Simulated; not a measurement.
Program: an electronic-structure code.

Input file:

```yaml
accuracy: low
crystal:
  lattice:
    - [2.841275, 1.640411, 4.798576]
    - [-2.841275, 1.640411, 4.798576]
    - [0.0, -3.280822, 4.798576]
  atoms:
    - { symbol: Li, position: [0.0, 0.5, 0.5] }
    - { symbol: Li, position: [0.5, 0.0, 0.5] }
    - { symbol: Li, position: [0.1406036, 0.1406036, 0.1406036] }
    - { symbol: Li, position: [0.5, 0.5, 0.0] }
    - { symbol: Cu, position: [0.5, 0.5, 0.5] }
    - { symbol: F, position: [0.7329707, 0.7329707, 0.2674566] }
    - { symbol: F, position: [0.7341607, 0.7341607, 0.7341607] }
    - { symbol: F, position: [0.7329707, 0.2674566, 0.7329707] }
    - { symbol: F, position: [0.7325434, 0.2670293, 0.2670293] }
    - { symbol: F, position: [0.2674566, 0.7329707, 0.7329707] }
    - { symbol: F, position: [0.2670293, 0.7325434, 0.2670293] }
    - { symbol: F, position: [0.2658393, 0.2658393, 0.2658393] }
    - { symbol: F, position: [0.2670293, 0.2670293, 0.7325434] }
basis:
  ecutwfc: 420.0
kpoints:
  mp_grid: { grid: [2, 2, 2] }
hamiltonian:
  xc: pbe
scf:
  occupations: { method: fermi_dirac, width: 0.05 }
  lower_state_search: "off"
  max_iter: 98
md:
  timestep: 1.5
  n_steps: 25
  ensemble: nvt_langevin
  temperature: 1950.0
  initial_velocities: maxwell_boltzmann
  seed: 895415
  friction: 0.02
  pressure: 1.0
```

Run as:

```bash
$ dft run input.yaml --threads 1 --pin off --max-ram 3072MiB --backend cpu --events-out ev --progress --plain --runs-dir out
```

**Question.** Does this input run?

**Answer.** The program refused the input.

```
Error: invalid value for `md.pressure`: only applies to ensemble: npt_langevin — drop it or switch ensemble
```

Cost: the PBE dynamics run behind this (13 atoms in its input) lasted 0.02 s of wall time on one thread of Arm Neoverse V2. The host was shared, and the program was a development build.
